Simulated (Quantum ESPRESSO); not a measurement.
# CdBr2 in Quantum ESPRESSO: convergence with k mesh

Crystal: CdBr2.

```
Cd Br
1.0
     1.97500    1.14027    6.22333
    -1.97500    1.14027    6.22333
     0.00000   -2.28053    6.22333
Cd Br
1 2
Direct
  0.00000 0.00000 0.00000
  0.75000 0.75000 0.75000
  0.25000 0.25000 0.25000
```

- Program: Quantum ESPRESSO 7.5
- Task: single point
- Functional: PBEsol
- Potentials or basis: PseudoDojo 0.4.1 SR PBEsol standard
- Cutoff: 1388 eV
- Density cutoff: 5551 eV
- k mesh: 1 × 1 × 1
- Occupations: methfessel-paxton, width 0.1 eV
- Spin: no spin polarisation

These are the settings of the first run; the series varies k mesh, with any setting tied to it.

Hardware: 1 thread of Arm Neoverse V1, on a shared host.

**Question.** The values tried are 1 × 1 × 1, 2 × 2 × 2, 3 × 3 × 3, 4 × 4 × 4, 5 × 5 × 5, 6 × 6 × 6, 7 × 7 × 7, 8 × 8 × 8, loosest first. From which on does the gap on the mesh stay within 0.01 eV of the tightest run that finished?

**Answer.** From 5 × 5 × 5 on.

| k mesh | energy less the tightest run, at zero smearing (meV/atom) | largest force (eV/Å) | gap on the mesh (eV) | SCF cycles | CPU time (s) | peak memory (GiB) |
| --- | --- | --- | --- | --- | --- | --- |
| 1 × 1 × 1 | 2616.51 | 0.904 | 2.420 | 10 | 21 | 0.17 |
| 2 × 2 × 2 | 245.73 | 0.020 | 2.712 | 10 | 80 | 0.18 |
| 3 × 3 × 3 | 29.80 | 0.007 | 2.785 | 9 | 110 | 0.19 |
| 4 × 4 × 4 | 4.63 | 0.010 | 2.767 | 9 | 220 | 0.22 |
| 5 × 5 × 5 | 0.71 | 0.010 | 2.741 | 9 | 310 | 0.24 |
| 6 × 6 × 6 | 0.00 | 0.010 | 2.732 | 9 | 500 | 0.29 |
| 7 × 7 × 7 | timed out after 680 s | - | - | - | - | - |
| 8 × 8 × 8 | timed out after 680 s | - | - | - | - | - |

Against the tightest run, the energy stays within 1 meV/atom from 5 × 5 × 5 on; the largest force stays within 0.005 eV/Å from 3 × 3 × 3 on. Meshes of other sizes hit other points, so gaps and Fermi surfaces needn't settle smoothly. The tightest run that finished is the yardstick and may itself not be fully converged.

